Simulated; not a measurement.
# Ba4As2O: a relaxation

Aim: relax the cell and atoms of Ba4As2O.

Computed with an electronic-structure code (DFT PBE, scalar-relativistic, plane waves, PAW, unless a step's input says otherwise).

1 further run of the same task is left out (it didn't finish).

## (1) Starting point

Symmetry: I4/mmm, No. 139, tetragonal system. The conventional cell has a = 5.202 Å, b = 5.202 Å, c = 17.404 Å, α = 90.00°, β = 90.00°, γ = 90.00°. Ba (site symmetry 4mm) is surrounded by 1 O at 3.05 Å and 5 As at 3.29 to 3.74 Å. Around Ba (site symmetry mmm) lie 2 O at 2.60 Å and 4 As at 3.51 Å. Around As (site symmetry 4mm) lie 9 Ba at 3.29 to 3.74 Å. O (site symmetry 4/mmm) has 6 Ba at 2.60 to 3.05 Å as nearest neighbours.

As a file:

```cif
data_structure
_symmetry_space_group_name_H-M 'I4/mmm'
_symmetry_Int_Tables_number 139
_cell_length_a 5.2021
_cell_length_b 5.2021
_cell_length_c 17.4044
_cell_angle_alpha 90.000
_cell_angle_beta 90.000
_cell_angle_gamma 90.000
_cell_volume 471.00
loop_
_atom_site_label
_atom_site_type_symbol
_atom_site_symmetry_multiplicity
_atom_site_Wyckoff_symbol
_atom_site_fract_x
_atom_site_fract_y
_atom_site_fract_z
_atom_site_occupancy
Ba1 Ba 4 e 0.50000 0.50000 0.17539 1
Ba2 Ba 4 c 0.00000 0.50000 0.00000 1
As1 As 4 e 0.50000 0.50000 0.36438 1
O1 O 2 b 0.50000 0.50000 0.00000 1
```

The structure comes from the Materials Project (structure only).

## (2) Quick check of gap, pressure and forces

Contents of input.yaml:

```yaml
crystal:
  lattice:
    - [-2.6010717252, 2.6010717252, 8.7021983155]
    - [2.6010717252, -2.6010717252, 8.7021983155]
    - [2.6010717252, 2.6010717252, -8.7021983155]
  atoms:
    - { symbol: Ba, position: [0.67539408, 0.67539408, 0.0] }
    - { symbol: Ba, position: [0.32460592, 0.32460592, 0.0] }
    - { symbol: Ba, position: [0.5, 0.0, 0.5] }
    - { symbol: Ba, position: [0.0, 0.5, 0.5] }
    - { symbol: As, position: [0.8643819, 0.8643819, 0.0] }
    - { symbol: As, position: [0.1356181, 0.1356181, 0.0] }
    - { symbol: O, position: [0.5, 0.5, 0.0] }
basis:
  ecutwfc: 420
kpoints:
  mp_grid: { grid: [6, 6, 6] }
hamiltonian:
  xc: pbe
scf:
  occupations: { method: gaussian, width: 0.1 }
output:
  forces: true
  stress: true
  eigenvalues: true
```

Run with:

```
$ dft run input.yaml --threads 4 --pin off --max-ram 9216MiB --backend cpu --events-out ev --progress --plain --runs-dir out
```

What it wrote, shortened:

```text
[...]
SCF converged after 7 iterations
Free energy (F): -34086.091282 eV
[...]
E sigma→0 (E₀):  -34086.091282 eV
Fermi energy:    8.177546 eV
[...]
--- Forces (eV/Å), atoms counted from 1 ---
  atom   1  Ba    -0.00000000     0.00000000     0.04534393
  atom   2  Ba    -0.00000000     0.00000000    -0.04534393
  atom   3  Ba     0.00000000     0.00000000    -0.00000000
  atom   4  Ba     0.00000000     0.00000000     0.00000000
  atom   5  As     0.00000000     0.00000000    -0.01667576
  atom   6  As    -0.00000000     0.00000000     0.01667576
  atom   7  O      0.00000000     0.00000000    -0.00000000
[...]
--- Stress (GPa, compression-positive) ---
       -0.404447       0.000000       0.000000
        0.000000      -0.404447       0.000000
        0.000000      -0.000000      -0.223680
  P = ⅓ Tr σ = -0.3442 GPa (-3.442 kbar)
--- Band table (eV; the first three rows and the last of 30) ---
[...]
```

It took 4.8 s on 4 threads of Arm Neoverse V2, shared host; peak memory 0.75 GiB.

Read-out: pressure -0.3 GPa, largest force 0.05 eV/Å, gap on this mesh 0.71 eV. The gap decides the next run's mesh: 8×8×8 points and a smearing of 0.02 eV.

## (3) Full relaxation

Edit input.yaml of step 2 so:

```diff
@@ -16,3 +16,3 @@
 kpoints:
-  mp_grid: { grid: [6, 6, 6] }
+  mp_grid: { grid: [8, 8, 8] }
 hamiltonian:
@@ -20,3 +20,3 @@
 scf:
-  occupations: { method: gaussian, width: 0.1 }
+  occupations: { method: gaussian, width: 0.02 }
 output:
@@ -25 +25,6 @@
   eigenvalues: true
+relax:
+  adjacent_minimum: "off"
+  f_tol: 0.005
+  max_steps: 80
+  cell: { stress_tol: 0.05 }
```

Run with:

```
$ dft run input.yaml --threads 4 --pin off --max-ram 9216MiB --backend cpu --events-out ev --progress --plain --runs-dir out
```

What it wrote:

```text
Warning: RAYON_NUM_THREADS=4 ignored (pool sized by the plan → 4); use --threads N
basis.fft_grid_basis auto: the FFT boxes are laid along the combinations [[1, 0, 1], [0, 1, 1], [0, 0, 1]] of the cell's own vectors, 5.202, 5.202 and 9.448 Å long. The dense box has 36×36×64 points. Along the cell's own vectors, as sized, it would have 64×64×64, 3.16 times as many. Of the 16 symmetry operations that the crystal satisfies within crystal.symmetry.tolerance (time reversal apart; of a slab, those that keep its plane) the dense box along the cell's own vectors carries 16, and the one as laid loses 12 of those. basis.fft_grid_basis: typed keeps the cell's own vectors: state it where this run's energies or levels are differenced outside the engine with another run's, or held beside a run that keeps those vectors.
Engine: dft, aarch64-unknown-linux-gnu
Pseudopotentials: kind: paw
Pseudopotential: Ba, paw, valence charge 10, recommended cutoff 420 eV (normal), Ba.paw
Pseudopotential: As, paw, valence charge 15, recommended cutoff 420 eV (normal), As.paw
Pseudopotential: O, paw, valence charge 6, recommended cutoff 420 eV (normal), O.paw
Functional definition: PBE
  parameter kappa = 0.804
  parameter beta = 0.06672455060314922
  exchange = pbe_x(kappa = kappa, mu = beta*pi^2/3)
  correlation = pbe_c(beta = beta)
Crystal: 7 atoms, lattice volume = 235.501 Å³
Basis set: ecut = 420 eV, 4605 PW (Γ), FFT grids on a1+a3, a2+a3, a3, exchange–correlation on 72×72×128 points (8 copies of the dense FFT grid, shifted against one another)
Bands: 46, of which v1, the nominal top of the filled ones, is band 38 counted from 1 (37 counted from 0)
Symmetry: 16 space group operations
Space group: I4/mmm (ITA 139), of the structure as read, at distance tolerance 6.2e-5 Å
k-points: 59 of 512
Non-local potential: Ba, projectors of the file, l = 0: 3, l = 1: 2, l = 2: 2, l = 3: 2
Non-local potential: As, projectors of the file, l = 0: 2, l = 1: 2, l = 2: 3, l = 3: 1
Non-local potential: O, projectors of the file, l = 0: 2, l = 1: 2, l = 2: 1
PAW form: soft (Blöchl's): semilocal exchange-correlation on the pseudo side does not see the compensation charge
PAW one-centre angular grid: Ba, 194 points (default); XC on 64 Gauss nodes
PAW one-centre angular grid: As, 590 points (default); XC on 64 Gauss nodes
PAW one-centre angular grid: O, 110 points (default); XC on 64 Gauss nodes
Initial density: superposition of atomic densities (neutral atoms: chi_scale 0, normalization atom), corrected by the library's trained network
Initial wavefunctions: pseudopotential atomic-orbital guess
Functional: x = pbe(κ = 0.804, μ = 0.2195149727645171), c = pbe(β = 0.06672455060314922)
SCF iter   1: F=—  HF=-34086.092036 eV  |F-HF|=—  |Δ(HF+E_count)|=         —  Δρ=1.07e-3  dr2=5.56e-3  ethr=1.77e-3  ⟨swp⟩=11.2  Hψ=14519  notcnv=0  defer=4
preconditioner: auto → Resta (q_TF=auto, 2.260 Å⁻¹)  ε∞=3.4  [insulator: Δε(μ)=0.729 eV  Ē_g=10.549 eV  σ=0.020 eV  W_gap=1.00  n_scr=50 (ndim 8)  ℏωp=16.4 eV  f_vac=0.008  D(μ)=0.00/eV (n_scr^D=0)  ε∞_Penn≈3.4]
SCF iter   2: F=—  HF=-34086.092391 eV  |F-HF|=—  |Δ(HF+E_count)|=   3.54e-4  Δρ=5.81e-4  dr2=5.22e-4  ethr=7.32e-6  ⟨swp⟩=3.0  Hψ=5718  notcnv=0  defer=115
SCF iter   3: F=—  HF=-34086.092734 eV  |F-HF|=—  |Δ(HF+E_count)|=   3.43e-4  Δρ=2.91e-4  dr2=1.82e-4  ethr=6.87e-7  ⟨swp⟩=2.0  Hψ=4835  notcnv=0  defer=115
SCF iter   4: F=—  HF=-34086.092898 eV  |F-HF|=—  |Δ(HF+E_count)|=   1.64e-4  Δρ=1.49e-4  dr2=4.14e-5  ethr=2.40e-7  ⟨swp⟩=2.0  Hψ=3990  notcnv=0  defer=115
SCF iter   5: F=—  HF=-34086.093015 eV  |F-HF|=—  |Δ(HF+E_count)|=   1.17e-4  Δρ=4.67e-5  dr2=6.08e-6  ethr=5.45e-8  ⟨swp⟩=2.0  Hψ=4015  notcnv=0  defer=115
SCF iter   6: F=—  HF=-34086.093014 eV  |F-HF|=—  |Δ(HF+E_count)|=   4.69e-7  Δρ=1.71e-5  dr2=7.73e-7  ethr=8.00e-9  ⟨swp⟩=2.0  Hψ=4841  notcnv=0  defer=115
SCF iter   7: F=-34086.093015 eV  HF=-34086.093015 eV  |F-HF|=2.40e-8  |Δ(HF+E_count)|=   6.63e-7  Δρ=3.14e-6  dr2=3.67e-8  ethr=1.32e-10  ⟨swp⟩=10.1  Hψ=13765  notcnv=0
SCF 1 converged in 7 iterations: F = -34086.093015 eV  dr2 = 3.67e-8
relax step   1: F+E_penalty+E_count = -34086.09301516 eV  Δ(F+E_penalty+E_count) = +0.000e0 eV  max|allowed force component| = 4.510e-2 eV/Å  Δτ_max = 0.0000 Å  P = -0.347 GPa  Ω = 235.501 Å³  (7 SCF iters, dr2 threshold 1.00e-7 eV, accepted)
Crystal: 7 atoms, lattice volume = 232.517 Å³
Basis set: ecut = 420 eV, 4541 PW (Γ), FFT grids on a1+a3, a2+a3, a3, exchange–correlation on 72×72×128 points (8 copies of the dense FFT grid, shifted against one another)
Initial density: handed on by an earlier stage of this run
Initial wavefunctions: those handed on with the density
iter 1 solved again at ethr=2.73e-6 eV; its pass at ethr=3.10e-3 eV (dr2=2.07e-3 eV) is discarded
SCF iter   1: F=—  HF=-34086.097033 eV  |F-HF|=—  |Δ(HF+E_count)|=         —  Δρ=6.64e-4  dr2=2.39e-3  ethr=2.73e-6  ⟨swp⟩=2.7  Hψ=15642  notcnv=0
preconditioner: auto → Resta (q_TF=auto, 2.264 Å⁻¹)  ε∞=3.5  [insulator: Δε(μ)=0.676 eV  Ē_g=10.550 eV  σ=0.020 eV  W_gap=1.00  n_scr=50 (ndim 8)  ℏωp=16.5 eV  f_vac=0.005  D(μ)=0.00/eV (n_scr^D=0)  ε∞_Penn≈3.5]
SCF iter   2: F=—  HF=-34086.096603 eV  |F-HF|=—  |Δ(HF+E_count)|=   4.30e-4  Δρ=3.00e-4  dr2=2.44e-4  ethr=2.73e-6  ⟨swp⟩=2.1  Hψ=3332  notcnv=0
SCF iter   3: F=—  HF=-34086.096674 eV  |F-HF|=—  |Δ(HF+E_count)|=   7.15e-5  Δρ=1.57e-4  dr2=5.95e-5  ethr=3.21e-7  ⟨swp⟩=2.3  Hψ=4628  notcnv=0
SCF iter   4: F=—  HF=-34086.096687 eV  |F-HF|=—  |Δ(HF+E_count)|=   1.30e-5  Δρ=1.14e-4  dr2=3.06e-5  ethr=7.82e-8  ⟨swp⟩=2.0  Hψ=4132  notcnv=0
SCF iter   5: F=—  HF=-34086.096688 eV  |F-HF|=—  |Δ(HF+E_count)|=   3.23e-7  Δρ=2.60e-5  dr2=2.18e-6  ethr=4.03e-8  ⟨swp⟩=2.0  Hψ=3981  notcnv=0
SCF iter   6: F=-34086.096689 eV  HF=-34086.096689 eV  |F-HF|=1.55e-7  |Δ(HF+E_count)|=   1.10e-6  Δρ=9.23e-6  dr2=3.06e-7  ethr=5.50e-10  ⟨swp⟩=7.4  Hψ=13051  notcnv=0
SCF 2 converged in 6 iterations: F = -34086.096689 eV  dr2 = 3.06e-7
relax step   2: F+E_penalty+E_count = -34086.09668887 eV  Δ(F+E_penalty+E_count) = -3.674e-3 eV  max|allowed force component| = 2.060e-2 eV/Å  Δτ_max = 0.0147 Å  P = +0.162 GPa  Ω = 232.517 Å³  energy of the carried Pulay correction = +1.030e-3 eV  (6 SCF iters, dr2 threshold 4.18e-7 eV, accepted)
Crystal: 7 atoms, lattice volume = 233.401 Å³
Basis set: ecut = 420 eV, 4549 PW (Γ), FFT grids on a1+a3, a2+a3, a3, exchange–correlation on 72×72×128 points (8 copies of the dense FFT grid, shifted against one another)
iter 1 solved again at ethr=2.75e-7 eV; its pass at ethr=3.10e-3 eV (dr2=2.09e-4 eV) is discarded
SCF iter   1: F=—  HF=-34086.096958 eV  |F-HF|=—  |Δ(HF+E_count)|=         —  Δρ=2.45e-4  dr2=2.50e-4  ethr=2.75e-7  ⟨swp⟩=2.4  Hψ=13465  notcnv=0
preconditioner: auto → Resta (q_TF=auto, 2.263 Å⁻¹)  ε∞=3.4  [insulator: Δε(μ)=0.703 eV  Ē_g=10.554 eV  σ=0.020 eV  W_gap=1.00  n_scr=50 (ndim 8)  ℏωp=16.5 eV  f_vac=0.007  D(μ)=0.00/eV (n_scr^D=0)  ε∞_Penn≈3.4]
SCF iter   2: F=—  HF=-34086.096902 eV  |F-HF|=—  |Δ(HF+E_count)|=   5.59e-5  Δρ=1.05e-4  dr2=2.77e-5  ethr=2.75e-7  ⟨swp⟩=2.0  Hψ=3478  notcnv=0
SCF iter   3: F=—  HF=-34086.096974 eV  |F-HF|=—  |Δ(HF+E_count)|=   7.26e-5  Δρ=4.32e-5  dr2=4.85e-6  ethr=3.65e-8  ⟨swp⟩=3.0  Hψ=4936  notcnv=0
SCF iter   4: F=—  HF=-34086.096975 eV  |F-HF|=—  |Δ(HF+E_count)|=   7.64e-7  Δρ=3.29e-5  dr2=2.41e-6  ethr=6.39e-9  ⟨swp⟩=2.0  Hψ=4956  notcnv=0
SCF iter   5: F=—  HF=-34086.096975 eV  |F-HF|=—  |Δ(HF+E_count)|=   3.54e-7  Δρ=8.80e-6  dr2=2.04e-7  ethr=3.18e-9  ⟨swp⟩=2.0  Hψ=3919  notcnv=0
SCF iter   6: F=-34086.096975 eV  HF=-34086.096975 eV  |F-HF|=1.12e-8  |Δ(HF+E_count)|=   6.94e-8  Δρ=2.96e-6  dr2=2.51e-8  ethr=1.14e-10  ⟨swp⟩=5.2  Hψ=10502  notcnv=0
SCF 3 converged in 6 iterations: F = -34086.096975 eV  dr2 = 2.51e-8
relax step   3: F+E_penalty+E_count = -34086.09697494 eV  Δ(F+E_penalty+E_count) = -2.861e-4 eV  max|allowed force component| = 5.568e-3 eV/Å  Δτ_max = 0.0044 Å  P = +0.006 GPa  Ω = 233.401 Å³  energy of the carried Pulay correction = +7.239e-4 eV  (6 SCF iters, dr2 threshold 8.69e-8 eV, accepted)
Crystal: 7 atoms, lattice volume = 233.439 Å³
iter 1 solved again at ethr=1.60e-8 eV; its pass at ethr=3.10e-3 eV (dr2=1.22e-5 eV) is discarded
SCF iter   1: F=—  HF=-34086.096896 eV  |F-HF|=—  |Δ(HF+E_count)|=         —  Δρ=3.36e-5  dr2=1.49e-5  ethr=1.60e-8  ⟨swp⟩=3.1  Hψ=11545  notcnv=0
preconditioner: auto → Resta (q_TF=auto, 2.263 Å⁻¹)  ε∞=3.4  [insulator: Δε(μ)=0.699 eV  Ē_g=10.553 eV  σ=0.020 eV  W_gap=1.00  n_scr=50 (ndim 8)  ℏωp=16.5 eV  f_vac=0.007  D(μ)=0.00/eV (n_scr^D=0)  ε∞_Penn≈3.4]
SCF iter   2: F=—  HF=-34086.096880 eV  |F-HF|=—  |Δ(HF+E_count)|=   1.57e-5  Δρ=1.40e-5  dr2=7.84e-7  ethr=1.60e-8  ⟨swp⟩=2.0  Hψ=3382  notcnv=0
SCF iter   3: F=—  HF=-34086.096971 eV  |F-HF|=—  |Δ(HF+E_count)|=   9.06e-5  Δρ=5.74e-6  dr2=9.84e-8  ethr=1.03e-9  ⟨swp⟩=2.0  Hψ=4107  notcnv=0
SCF iter   4: F=—  HF=-34086.096971 eV  |F-HF|=—  |Δ(HF+E_count)|=   1.75e-8  Δρ=2.72e-6  dr2=1.75e-8  ethr=1.30e-10  ⟨swp⟩=2.0  Hψ=4380  notcnv=0
SCF iter   5: F=—  HF=-34086.096971 eV  |F-HF|=—  |Δ(HF+E_count)|=   3.07e-9  Δρ=1.14e-6  dr2=3.11e-9  ethr=2.30e-11  ⟨swp⟩=2.0  Hψ=4310  notcnv=0
SCF iter   6: F=-34086.096971 eV  HF=-34086.096971 eV  |F-HF|=5.09e-11  |Δ(HF+E_count)|=  3.78e-10  Δρ=2.37e-7  dr2=1.40e-10  ethr=2.55e-12  ⟨swp⟩=4.0  Hψ=9616  notcnv=0
SCF 4 converged in 6 iterations: F = -34086.096971 eV  dr2 = 1.40e-10
relax step   4: F+E_penalty+E_count = -34086.09697084 eV  Δ(F+E_penalty+E_count) = +4.097e-6 eV  max|allowed force component| = 2.165e-3 eV/Å  Δτ_max = 0.0011 Å  P = -0.000 GPa  Ω = 233.439 Å³  energy of the carried Pulay correction = +7.108e-4 eV  (6 SCF iters, dr2 threshold 1.94e-9 eV, accepted)
Initial wavefunctions: pseudopotential atomic-orbital guess (no wavefunctions were taken with the density)
iter 1 solved again at ethr=4.78e-7 eV; its pass at ethr=3.10e-3 eV (dr2=3.64e-4 eV) is discarded
SCF iter   1: F=—  HF=-34086.096224 eV  |F-HF|=—  |Δ(HF+E_count)|=         —  Δρ=2.26e-5  dr2=2.04e-7  ethr=4.78e-7  ⟨swp⟩=3.2  Hψ=20718  notcnv=0
eigensolver tolerance schedule: the retry pair's looser diagonalisation over-reported the residual by 1780.14 of it (diagonalisation noise at 0.38 of the residual, at the tolerance the schedule requests for it); recorded, not acted on — ethr = c·dr2/N_el stays at c = 1.0e-1
SCF iter   2: F=—  HF=-34086.096301 eV  |F-HF|=—  |Δ(HF+E_count)|=   7.65e-5  Δρ=1.13e-5  dr2=1.14e-7  ethr=2.69e-10  ⟨swp⟩=3.1  Hψ=6967  notcnv=0
SCF iter   3: F=—  HF=-34086.096301 eV  |F-HF|=—  |Δ(HF+E_count)|=   5.44e-8  Δρ=6.08e-6  dr2=1.58e-8  ethr=1.50e-10  ⟨swp⟩=2.0  Hψ=4659  notcnv=0
SCF iter   4: F=—  HF=-34086.096301 eV  |F-HF|=—  |Δ(HF+E_count)|=   2.66e-8  Δρ=5.80e-7  dr2=5.87e-10  ethr=2.08e-11  ⟨swp⟩=2.0  Hψ=3812  notcnv=0
SCF iter   5: F=—  HF=-34086.096301 eV  |F-HF|=—  |Δ(HF+E_count)|=  5.31e-10  Δρ=3.65e-7  dr2=2.12e-10  ethr=1.00e-12  ⟨swp⟩=2.1  Hψ=4961  notcnv=0
SCF iter   6: F=-34086.096301 eV  HF=-34086.096301 eV  |F-HF|=2.18e-11  |Δ(HF+E_count)|=  7.28e-12  Δρ=1.08e-7  dr2=1.99e-11  ethr=1.00e-12  ⟨swp⟩=4.4  Hψ=11187  notcnv=0
the search or the solves at the SCF's close seem to have found levels that the self-consistency loop had missed (the run counts 1). By its estimate they hold under 1e-12 electrons; where the run keeps them, the occupations were computed again with them
SCF 5 converged in 6 iterations: F = -34086.096301 eV  dr2 = 1.99e-11
relax step   5: F+E_penalty+E_count = -34086.09630087 eV  Δ(F+E_penalty+E_count) = +6.700e-4 eV  max|allowed force component| = 2.169e-3 eV/Å  Δτ_max = 0.0000 Å  P = -0.005 GPa  Ω = 233.439 Å³  stress off target by 5.35e-3 GPa  SCF on the basis re-selected at this cell (its energy is not comparable with the rows above)  (6 SCF iters)
basis re-selected at this cell: Δ(F+E_penalty+E_count) = +6.700e-4 eV, ΔP = -0.005 GPa vs the last step (what re-selecting the basis moved, of the pressure what is left beyond the Pulay correction that the steps carried, after the strain that the cell walked since its last selection, with what the two solves' SCF thresholds leave and, on support functions, any second-order correction that the steps lacked; it is no measure of the basis error at this ecutwfc). This SCF's stress stands 5.35e-3 GPa from its target on what of the cell is left free (relax.cell.stress_tol is 5.00e-2 GPa) and its largest allowed force component is 2.17e-3 eV/Å (relax.f_tol is 5.00e-3 eV/Å): within both
SCF converged after 6 iterations
Free energy (F): -34086.096301 eV
Harris-Foulkes:  -34086.096301 eV  (|F-HF|=2.18e-11)
Internal energy: -34086.096301 eV  (E = F + TS)
E sigma→0 (E₀):  -34086.096301 eV
Fermi energy:    8.260303 eV
--- Per-component energies (eV) ---
  E_band       = -693.514360
  E_kinetic    = 1056.719637
  E_local      = -5974.227608  (includes V_loc(G=0)·N_el)
  E_nonlocal   = -1064.944179
  E_hartree    = 2901.824697
  E_xc         = -907.341422
  E_vxc        = -798.926830  (∫ρ·V_xc dr)
  E_paw        = -24732.260732  (= ΣΔE_a)
  E_vpaw       = 284.212474  (= ΣTr[D̂ρ^β])
  E_aug_tail   = 0.002405  (compensation charges beyond the density's cutoff)
  E_ewald      = -5365.869099
  E_smearing   = -0.000000  (= −TS)
  E_closure    = 0.000000  (closes the sum)
  Σ components = -34086.096301   (vs F -34086.096301, Δ=0.00e0)
--- Forces (eV/Å), atoms counted from 1 ---
  atom   1  Ba    -0.00000000     0.00000000     0.00113316
  atom   2  Ba    -0.00000000     0.00000000    -0.00113316
  atom   3  Ba     0.00000000     0.00000000    -0.00000000
  atom   4  Ba     0.00000000    -0.00000000     0.00000000
  atom   5  As    -0.00000000    -0.00000000    -0.00216940
  atom   6  As     0.00000000     0.00000000     0.00216940
  atom   7  O      0.00000000    -0.00000000    -0.00000000
  max |Σ_I F_I| component: 3.25e-19 eV/Å
--- Stress (GPa, compression-positive) ---
       -0.005347       0.000000       0.000000
        0.000000      -0.005347      -0.000000
       -0.000000      -0.000000      -0.005186
  P = ⅓ Tr σ = -0.0053 GPa (-0.053 kbar)
--- Band table (eV; the first three rows and the last of 59) ---
  k-point 0: bands = ["-25.8130", "-25.8130", "-25.8121", "-25.8121", "-25.7909", "-25.7909", "-25.7909", "-25.7909", "-25.7845", "-25.7845", "-19.9729", "-19.9412", "-19.3671", "-19.0554", "-8.9748", "-5.4231", "-5.3199", "-5.3199", "-5.2025", "-5.2025", "-5.1854", "-4.9768", "-4.9768", "-4.5611", "-4.3658", "-4.0338", "-4.0338", "-0.9566", "-0.5564", "5.3079", "6.1371", "6.4401", "6.4401", "7.2028", "7.2028", "7.6998", "7.7607", "7.7607", "9.0232", "9.1799", "9.2757", "9.5453", "9.6799", "9.6799", "10.1443", "11.0857"]
  k-point 1: bands = ["-25.8130", "-25.8130", "-25.8121", "-25.8121", "-25.7909", "-25.7909", "-25.7909", "-25.7909", "-25.7845", "-25.7845", "-19.9696", "-19.9425", "-19.3435", "-19.0770", "-9.1033", "-5.4345", "-5.2737", "-5.2253", "-5.2078", "-5.1631", "-5.1528", "-4.9715", "-4.9125", "-4.5578", "-4.3818", "-4.1365", "-4.0025", "-0.8582", "-0.5655", "5.2291", "6.1122", "6.1753", "6.3221", "6.9344", "7.1650", "7.2312", "7.4870", "7.7234", "9.0657", "9.5216", "9.6570", "9.9682", "10.0502", "10.0542", "10.1948", "11.4226"]
  k-point 2: bands = ["-25.8130", "-25.8130", "-25.8120", "-25.8120", "-25.7909", "-25.7909", "-25.7909", "-25.7909", "-25.7845", "-25.7845", "-19.9617", "-19.9458", "-19.2852", "-19.1285", "-9.3864", "-5.4111", "-5.2900", "-5.2800", "-5.1163", "-5.1159", "-5.0939", "-5.0387", "-4.5463", "-4.5322", "-4.4192", "-4.1336", "-3.9244", "-0.6803", "-0.6283", "5.0414", "5.4077", "5.5251", "6.6548", "6.7737", "6.7797", "7.0799", "7.2938", "7.4464", "9.3426", "10.0163", "10.1690", "10.2150", "10.7068", "10.8398", "10.9735", "11.4398"]
  k-point 58: bands = ["-25.8130", "-25.8130", "-25.8121", "-25.8121", "-25.7909", "-25.7909", "-25.7909", "-25.7909", "-25.7846", "-25.7845", "-19.9678", "-19.9465", "-19.3669", "-19.0554", "-8.9738", "-5.4248", "-5.3666", "-5.3666", "-5.0958", "-5.0765", "-5.0765", "-5.0553", "-5.0553", "-4.6862", "-4.3657", "-4.0348", "-4.0348", "-0.8347", "-0.6105", "5.2979", "6.2518", "6.4379", "6.4379", "7.0252", "7.0252", "7.2686", "7.9104", "7.9104", "8.6098", "9.2210", "9.3775", "10.0869", "10.4465", "10.6253", "10.6253", "10.7220"]
--- Relaxed structure (4 steps of the walk, 4 accepted, 1 SCFs on fresh bases) ---
  F+E_penalty+E_count = -34086.09630087 eV   max|allowed force component| = 2.169e-3 eV/Å   (the final SCF, on the basis selected at the relaxed cell)
  cell:  # Å, volume = 233.4387 Å³
    - [-2.589884225906431, 2.589884225906431, 8.700660872948236]
    - [2.589884225906431, -2.589884225906431, 8.700660872948236]
    - [2.589884225906431, 2.589884225906431, -8.700660872948236]
  atoms:
    - { symbol: Ba, position: [0.6760469229208816, 0.6760469229208816, 1.0616035788959375e-34] }
    - { symbol: Ba, position: [0.32395307707911847, 0.32395307707911847, 1.5967635212656007e-34] }
    - { symbol: Ba, position: [0.5, -1.4683757562850657e-20, 0.5] }
    - { symbol: Ba, position: [-1.4683757562850516e-20, 0.5, 0.5] }
    - { symbol: As, position: [0.864119027243457, 0.864119027243457, -3.939373974044611e-35] }
    - { symbol: As, position: [0.13588097275654318, 0.13588097275654318, -7.084506154252028e-35] }
    - { symbol: O, position: [0.5, 0.5, -5.896981805672605e-35] }
```

It took 43 s on 4 threads of Arm Neoverse V2, shared host; peak memory 0.92 GiB.

Relaxation path:

```csv
step,energy from step 1 (eV/cell),largest force component (eV/Å),pressure (GPa),volume (Å³)
1,0.0000,0.0451,-0.35,235.50
2,-0.0037,0.0206,0.16,232.52
3,-0.0040,0.0056,0.01,233.40
4,-0.0040,0.0022,0.00,233.44
5,-0.0033,0.0022,-0.01,233.44
```

Step 1 is the start. Step 5 repeats the geometry before it on a plane-wave basis chosen anew for that cell, so its energy need not be comparable with the rows above.

Lengths and angles in the start's conventional setting:

|  | before | after | change |
| --- | --- | --- | --- |
| a (Å) | 5.202 | 5.180 | -0.4 % |
| b (Å) | 5.202 | 5.180 | -0.4 % |
| c (Å) | 17.404 | 17.401 | 0.0 % |
| volume (Å³/atom) | 33.64 | 33.35 | -0.9 % |
| shortest distance (Å) | 2.601 | 2.590 | -0.4 % |
| space group (0.01 Å) | I4/mmm | I4/mmm | same |

Forces and stress were held to the start's 16 operations: a distortion of lower symmetry was not tested.

## (4) Outcome

| quantity | value |
| --- | --- |
| relaxed cell (conventional) | a = 5.180 Å, b = 5.180 Å, c = 17.401 Å, α = 90.00°, β = 90.00°, γ = 90.00° |
| space group (0.01 Å) | I4/mmm (No. 139) |
| volume | 33.35 Å³/atom |
| formation energy (elements from runs with the same settings, not shown) | -1.53 eV/atom |
| gap on the mesh | 0.70 eV |

Relaxation lowered the volume by 0.9 %.

These are semilocal Kohn-Sham gaps, which aren't the measured quantity. Such gaps usually fall short of the measured ones.
